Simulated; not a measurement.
# TlIO3: scans of the energy surface

The task, for TlIO3: break the symmetry and see whether a relaxation comes back.

Computed with an electronic-structure code (DFT PBE+D3(BJ), scalar-relativistic, plane waves, PAW, unless a step's input says otherwise).

## 1. The structure to begin with

It takes space group R3m (No. 160, trigonal). The conventional cell has a = 6.540 Å, b = 6.540 Å, c = 8.261 Å, α = 90.00°, β = 90.00°, γ = 120.00°. Tl (site symmetry 3m) is surrounded by 9 O at 3.11 to 3.32 Å. I (site symmetry 3m) is surrounded by 3 O at 1.84 Å. O (site symmetry m) is surrounded by 1 I at 1.84 Å.

Structure file:

```xyz
5
Lattice="3.2700 1.8880 2.7537 -3.2700 1.8880 2.7537 0.0000 -3.7759 2.7537" Properties=species:S:1:pos:R:3 pbc="T T T"
Tl    0.0000    0.0000    0.0283
I     0.0000    0.0000    4.1897
O     1.4159    0.8175    5.0314
O    -1.4159    0.8175    5.0314
O     0.0000   -1.6350    5.0314
```

It goes back to an entry of the Materials Project, which need not be the stable form.

This cell was relaxed beforehand with the same method: volume 20.40 Å³/atom, gap on the mesh 3.05 eV.

## 2. Zero of the scan

input.yaml

```yaml
crystal:
  lattice:
    - [3.2700320545, 1.8879538869, 2.7537125775]
    - [-3.2700320545, 1.8879538869, 2.7537125775]
    - [0.0, -3.7759077739, 2.7537125775]
  atoms:
    - { symbol: Tl, position: [0.0034197019, 0.0034197019, 0.0034197019] }
    - { symbol: I, position: [0.5071587811, 0.5071587811, 0.5071587811] }
    - { symbol: O, position: [0.8977049362, 0.4647082954, 0.4647082954] }
    - { symbol: O, position: [0.4647082954, 0.8977049362, 0.4647082954] }
    - { symbol: O, position: [0.4647082954, 0.4647082954, 0.8977049362] }
basis:
  ecutwfc: 420
kpoints:
  mp_grid: { grid: [6, 6, 6] }
hamiltonian:
  xc: pbe
  dispersion: d3bj
scf:
  occupations: { method: gaussian, width: 0.05 }
output:
  forces: true
  stress: true
  eigenvalues: true
```

On the command line:

```bash
> dft run input.yaml --threads 1 --pin off --max-ram 2560MiB --backend cpu --events-out ev --progress --plain --runs-dir out
```

The log of the run, cut to the lines that bear on the results:

```text
Warning: RAYON_NUM_THREADS=1 ignored (pool sized by the plan → 1); use --threads N
[...]
Pseudopotentials: kind: paw
Pseudopotential: Tl, paw, valence charge 13, recommended cutoff 420 eV (normal), Tl.paw
Pseudopotential: I, paw, valence charge 17, recommended cutoff 420 eV (normal), I.paw
Pseudopotential: O, paw, valence charge 6, recommended cutoff 420 eV (normal), O.paw
Functional definition: PBE
[...]
Crystal: 5 atoms, lattice volume = 102.003 Å³
Basis set: ecut = 420 eV, 1983 PW (Γ), exchange–correlation on 64×64×64 points (8 copies of the dense FFT grid, shifted against one another)
Bands: 29, of which v1, the nominal top of the filled ones, is band 24 counted from 1 (23 counted from 0)
Symmetry: 6 space group operations
Space group: R3m (ITA 160), of the structure as read, at distance tolerance 4.7e-5 Å
k-points: 32 of 216 (time reversal used)
[...]
WARN: dispersion: an atom stands within reach of a switch of its C6 between two reference coordination numbers of its element: through that C6 alone, e_disp changes by 0.025 eV or more while the distances to its neighbours run over a stretch of 0.05 Å that contains this geometry (sites [...]
SCF converged after 7 iterations
Free energy (F): -20655.613205 eV
[...]
E sigma→0 (E₀):  -20655.613205 eV
Fermi energy:    6.239973 eV
[...]
--- Forces (eV/Å), atoms counted from 1 ---
  atom   1  Tl     0.00000000    -0.00000000     0.00012304
  atom   2  I      0.00000000    -0.00000000     0.00130365
  atom   3  O      0.00021234     0.00012259    -0.00043658
  atom   4  O     -0.00021234     0.00012259    -0.00043658
  atom   5  O     -0.00000000    -0.00024519    -0.00043658
[...]
--- Stress (GPa, compression-positive) ---
        0.017963      -0.000000       0.000000
       -0.000000       0.017963      -0.000000
        0.000000      -0.000000       0.047170
  P = ⅓ Tr σ = 0.0277 GPa (0.277 kbar)
--- Band table (eV; the first three rows and the last of 32) ---
[...]
```

Run time: 4.4 s. Hardware: 1 thread of Intel Xeon 6975P-C (Granite Rapids), shared host; peak memory 0.5 GiB.

The reference gives a free energy of -20655.6132 eV, pressure 0.03 GPa, largest force 0.001 eV/Å and gap on the mesh 3.05 eV.

## 3. Changed: basis.precision f64, mp_grid.shift [0.5, 0.5, 0.5], eigensolver.kind davidson

Changes to input.yaml since step 2:

```diff
@@ -13,4 +13,5 @@
   ecutwfc: 420
+  precision: f64
 kpoints:
-  mp_grid: { grid: [6, 6, 6] }
+  mp_grid: { grid: [6, 6, 6], shift: [0.5, 0.5, 0.5] }
 hamiltonian:
@@ -20,5 +21,6 @@
   occupations: { method: gaussian, width: 0.05 }
+  eigensolver: { kind: davidson }
 output:
   forces: true
+  eigenvalues: true
   stress: true
-  eigenvalues: true
```

On the command line:

```bash
> dft run input.yaml --threads 1 --pin off --max-ram 2560MiB --backend cpu --events-out ev --progress --plain --runs-dir out
```

The log of the run:

```text
Warning: RAYON_NUM_THREADS=1 ignored (pool sized by the plan → 1); use --threads N
Engine: dft, x86_64-unknown-linux-gnu
[... 5 set-up lines as earlier in the session ...]
  parameter kappa = 0.804
  parameter beta = 0.06672455060314922
  exchange = pbe_x(kappa = kappa, mu = beta*pi^2/3)
  correlation = pbe_c(beta = beta)
Crystal: 5 atoms, lattice volume = 102.003 Å³
Basis set: ecut = 420 eV, 1983 PW (Γ), exchange–correlation on 64×64×64 points (8 copies of the dense FFT grid, shifted against one another)
Bands: 29, of which v1, the nominal top of the filled ones, is band 24 counted from 1 (23 counted from 0)
[... 2 set-up lines as earlier in the session ...]
k-points: 28 of 216 (time reversal used)
Non-local potential: Tl, projectors of the file, l = 0: 2, l = 1: 2, l = 2: 2, l = 3: 1
Non-local potential: I, projectors of the file, l = 0: 2, l = 1: 2, l = 2: 2, l = 3: 2
Non-local potential: O, projectors of the file, l = 0: 2, l = 1: 2, l = 2: 1
PAW form: soft (Blöchl's): semilocal exchange-correlation on the pseudo side does not see the compensation charge
PAW one-centre angular grid: Tl, 590 points (default); XC on 64 Gauss nodes
PAW one-centre angular grid: I, 590 points (default); XC on 64 Gauss nodes
PAW one-centre angular grid: O, 110 points (default); XC on 64 Gauss nodes
Initial density: superposition of atomic densities (neutral atoms: chi_scale 0, normalization atom), corrected by the library's trained network
Initial wavefunctions: pseudopotential atomic-orbital guess
Functional: x = pbe(κ = 0.804, μ = 0.2195149727645171), c = pbe(β = 0.06672455060314922)
SCF iter   1: F=—  HF=-20655.613642 eV  |F-HF|=—  |Δ(HF+E_count)|=         —  Δρ=3.26e-3  dr2=1.17e-2  ethr=1.77e-3  ⟨swp⟩=5.6  Hψ=3457  notcnv=0
preconditioner: auto → Resta (q_TF=auto, 2.406 Å⁻¹)  ε∞=4.5  [insulator: Δε(μ)=3.241 eV  Ē_g=12.139 eV  σ=0.050 eV  W_gap=1.00  n_scr=26 (ndim 8)  ℏωp=22.7 eV  f_vac=0.061  D(μ)=0.00/eV (n_scr^D=0)  ε∞_Penn≈4.5]
SCF iter   2: F=—  HF=-20655.613136 eV  |F-HF|=—  |Δ(HF+E_count)|=   5.07e-4  Δρ=1.43e-3  dr2=1.97e-3  ethr=2.43e-5  ⟨swp⟩=5.3  Hψ=2254  notcnv=0  defer=22
SCF iter   3: F=—  HF=-20655.613327 eV  |F-HF|=—  |Δ(HF+E_count)|=   1.92e-4  Δρ=6.42e-4  dr2=5.37e-4  ethr=4.10e-6  ⟨swp⟩=3.1  Hψ=1660  notcnv=0  defer=4
iter 4 solved again at ethr=6.89e-8 eV; its pass at ethr=1.12e-6 eV (dr2=3.31e-5 eV) is discarded
SCF iter   4: F=—  HF=-20655.613472 eV  |F-HF|=—  |Δ(HF+E_count)|=   1.44e-4  Δρ=1.84e-4  dr2=3.55e-5  ethr=6.89e-8  ⟨swp⟩=4.0  Hψ=3694  notcnv=0
SCF iter   5: F=—  HF=-20655.613475 eV  |F-HF|=—  |Δ(HF+E_count)|=   3.16e-6  Δρ=7.35e-5  dr2=4.24e-6  ethr=6.89e-8  ⟨swp⟩=3.0  Hψ=1968  notcnv=0
SCF iter   6: F=—  HF=-20655.613475 eV  |F-HF|=—  |Δ(HF+E_count)|=   1.94e-7  Δρ=2.04e-5  dr2=4.22e-7  ethr=8.82e-9  ⟨swp⟩=3.0  Hψ=1833  notcnv=0  defer=1
SCF iter   7: F=-20655.613475 eV  HF=-20655.613475 eV  |F-HF|=4.35e-9  |Δ(HF+E_count)|=   3.78e-7  Δρ=6.60e-6  dr2=4.95e-8  ethr=8.80e-10  ⟨swp⟩=3.9  Hψ=1973  notcnv=0
WARN: dispersion: an atom stands within reach of a switch of its C6 between two reference coordination numbers of its element: through that C6 alone, e_disp changes by 0.025 eV or more while the distances to its neighbours run over a stretch of 0.05 Å that contains this geometry (sites counted from 0 in the run's list of atoms or, in a supercell that it derives, in that cell's: here a list of 5) — site 0 (Tl): coordination number 1.302 (about 1.09 to 1.51 with every neighbour 0.05 Å farther or nearer), switch near 1.428 between the references 0.927 (weight 0.73) and 1.930 (weight 0.27), e_disp changing by some 0.07 eV. This is how the published method behaves, and the energy and the forces stay consistent. Where you compare this geometry's total energy with another's, compare their components.e_disp too, and, where the geometries are yours to choose, keep both on one side of the switch, which a site's coordination number tells: a relaxation that ends in reach of it can search the other side under relax.adjacent_minimum: search, except where no move that the cell, the constraints and the symmetry allow carries the atom there
SCF 1 converged in 7 iterations: F = -20655.613475 eV  dr2 = 4.95e-8
  Residual-converged pass: ⟨swp⟩=3.5  Hψ=2172  notcnv=0  max |occ|·‖R‖ = 6.6e-6 eV (tolerance 6.7e-6 eV)  dr2=5.29e-8  dr2_onsite=6.41e-9  max |Δocc| = 0.0e0
SCF converged after 7 iterations
Free energy (F): -20655.613475 eV
Harris-Foulkes:  -20655.613475 eV  (|F-HF|=4.35e-9)
Internal energy: -20655.613475 eV  (E = F + TS)
E sigma→0 (E₀):  -20655.613475 eV
Fermi energy:    6.354589 eV
--- Per-component energies (eV) ---
  E_band       = -501.977602
  E_kinetic    = 1042.520043
  E_local      = -4426.049675  (includes V_loc(G=0)·N_el)
  E_nonlocal   = 370.736484
  E_hartree    = 1925.322872
  E_xc         = -579.187756
  E_vxc        = -551.246051  (∫ρ·V_xc dr)
  E_paw        = -15449.856963  (= ΣΔE_a)
  E_vpaw       = -788.591618  (= ΣTr[D̂ρ^β])
  E_aug_tail   = 0.007216  (compensation charges beyond the density's cutoff)
  E_ewald      = -3538.021472
  E_disp       = -1.084225  (pairwise vdW)
  E_smearing   = -0.000000  (= −TS)
  E_closure    = 0.000000  (closes the sum)
  Σ components = -20655.613475   (vs F -20655.613475, Δ=0.00e0)
--- Forces (eV/Å), atoms counted from 1 ---
  atom   1  Tl    -0.00000000    -0.00000000     0.00033210
  atom   2  I      0.00000000    -0.00000000     0.00084555
  atom   3  O      0.00089032     0.00051403    -0.00031497
  atom   4  O     -0.00089032     0.00051403    -0.00031497
  atom   5  O     -0.00000000    -0.00102805    -0.00031497
  max |Σ_I F_I| component: 2.33e-4 eV/Å
--- Stress (GPa, compression-positive) ---
        0.016789      -0.000000       0.000000
        0.000000       0.016789      -0.000000
        0.000000      -0.000000       0.046218
  P = ⅓ Tr σ = 0.0266 GPa (0.266 kbar)
--- Band table (eV; the first three rows and the last of 28) ---
  k-point 0: bands = ["-41.9364", "-41.9364", "-41.8301", "-41.8301", "-41.7839", "-14.7694", "-11.9938", "-11.9938", "-4.8696", "-4.3701", "-4.3701", "-4.3506", "-4.3425", "-4.3425", "-0.6041", "-0.6041", "-0.5590", "1.8434", "3.3757", "3.3757", "3.6772", "3.6772", "3.8693", "4.0444", "10.5607", "10.8483", "10.8483", "11.3902", "11.3902"]
  k-point 1: bands = ["-41.9364", "-41.9363", "-41.8301", "-41.8301", "-41.7839", "-14.7182", "-12.0667", "-11.9919", "-5.1437", "-4.3734", "-4.3581", "-4.3528", "-4.3455", "-4.3419", "-0.6101", "-0.5646", "0.0676", "1.8482", "3.2039", "3.3594", "3.6830", "3.7460", "4.0738", "4.1489", "9.7262", "10.0338", "10.6967", "10.9651", "11.3191"]
  k-point 2: bands = ["-41.9364", "-41.9362", "-41.8302", "-41.8301", "-41.7839", "-14.6624", "-12.1475", "-11.9900", "-5.3536", "-4.3740", "-4.3651", "-4.3514", "-4.3463", "-4.3325", "-0.5630", "-0.5172", "0.5265", "1.8493", "3.0530", "3.3661", "3.8030", "3.8732", "4.0760", "4.4387", "8.9205", "9.1428", "10.6018", "10.8686", "11.2494"]
  k-point 27: bands = ["-41.9362", "-41.9362", "-41.8300", "-41.8300", "-41.7839", "-14.4595", "-12.1855", "-12.1818", "-6.3393", "-4.3494", "-4.3447", "-4.3364", "-4.3276", "-4.3261", "0.6078", "0.8275", "0.9747", "1.8682", "2.4879", "2.8916", "3.8583", "4.0357", "4.3774", "4.7184", "8.0253", "8.0298", "8.7084", "10.5218", "10.6381"]
```

Wall time 5.7 s (1 thread of Intel Xeon 6975P-C (Granite Rapids), shared host); peak memory 0.48 GiB.

```tsv
run	ending	energy change	pressure (GPa)	gap (eV)	force (eV/Å)	cycles	time
step 2	converged	0	0.0	3.05	0.00	7	4.4 s
variant	converged	-0.1 meV/atom	0.0	3.27	0.00	7	5.7 s
```

Changing the arithmetic precision, k-point mesh and solver moves the energy by -0.1 meV/atom, and the gap on the mesh goes from 3.05 to 3.27 eV. The energy is not variational in the mesh, so the sign tells nothing. A gap read on a mesh depends on which points the mesh holds, and a coarse mesh shifts the density too.

## 4. Breaking the symmetry

All O atoms moved 0.04 Å in one direction. Displacements in the unstrained cell, with the mean shift removed:

```tsv
atom	ux (Å)	uy (Å)	uz (Å)
Tl1	0.015	0.006	-0.018
I2	0.015	0.006	-0.018
O3	-0.010	-0.004	0.012
O4	-0.010	-0.004	0.012
O5	-0.010	-0.004	0.012
```

## 5. The disturbed cell, one point

input.yaml

```yaml
crystal:
  lattice:
    - [3.2700320545, 1.8879538869, 2.7537125775]
    - [-3.2700320545, 1.8879538869, 2.7537125775]
    - [0.0, -3.7759077739, 2.7537125775]
  atoms:
    - { symbol: Tl, position: [0.0040782762, -0.0004592157, 0.0001694232] }
    - { symbol: I, position: [0.5078173554, 0.5032798635, 0.5039085024] }
    - { symbol: O, position: [0.8972658867, 0.4672942405, 0.4668751479] }
    - { symbol: O, position: [0.4642692459, 0.9002908813, 0.4668751479] }
    - { symbol: O, position: [0.4642692459, 0.4672942405, 0.8998717887] }
basis:
  ecutwfc: 420
kpoints:
  mp_grid: { grid: [6, 6, 6] }
hamiltonian:
  xc: pbe
  dispersion: d3bj
scf:
  occupations: { method: gaussian, width: 0.05 }
output:
  forces: true
  stress: true
  eigenvalues: true
```

On the command line:

```bash
> dft run input.yaml --threads 1 --pin off --max-ram 2560MiB --backend cpu --events-out ev --progress --plain --runs-dir out
```

The log of the run, cut to the lines that bear on the results:

```text
Warning: RAYON_NUM_THREADS=1 ignored (pool sized by the plan → 1); use --threads N
[...]
[... 5 set-up lines as earlier in the session ...]
[...]
Crystal: 5 atoms, lattice volume = 102.003 Å³
Basis set: ecut = 420 eV, 1983 PW (Γ), exchange–correlation on 64×64×64 points (8 copies of the dense FFT grid, shifted against one another)
[...]
WARN: dispersion: an atom stands within reach of a switch of its C6 between two reference coordination numbers of its element: through that C6 alone, e_disp changes by 0.025 eV or more while the distances to its neighbours run over a stretch of 0.05 Å that contains this geometry (sites [...]
E sigma→0 (E₀):  -20655.590955 eV
Fermi energy:    6.075497 eV
[...]
--- Forces (eV/Å), atoms counted from 1 ---
  atom   1  Tl     0.01812127     0.00793179     0.00484743
  atom   2  I     -0.72385766    -0.31577880     0.76500783
  atom   3  O      0.17289505     0.09094408    -0.00672879
  atom   4  O      0.47044027    -0.20864743    -0.40558213
  atom   5  O      0.06241630     0.42550702    -0.35749959
[...]
--- Stress (GPa, compression-positive) ---
       -0.917607       0.674482       1.002272
        0.674482      -1.493386       0.435787
        1.002273       0.435787      -1.273622
  P = ⅓ Tr σ = -1.2282 GPa (-12.282 kbar)
--- Band table (eV; the first three rows and the last of 112) ---
[...]
```

Run time: 15 s. Hardware: 1 thread of Intel Xeon 6975P-C (Granite Rapids), shared host; peak memory 0.64 GiB.

(Continued in part 2 of 3.)
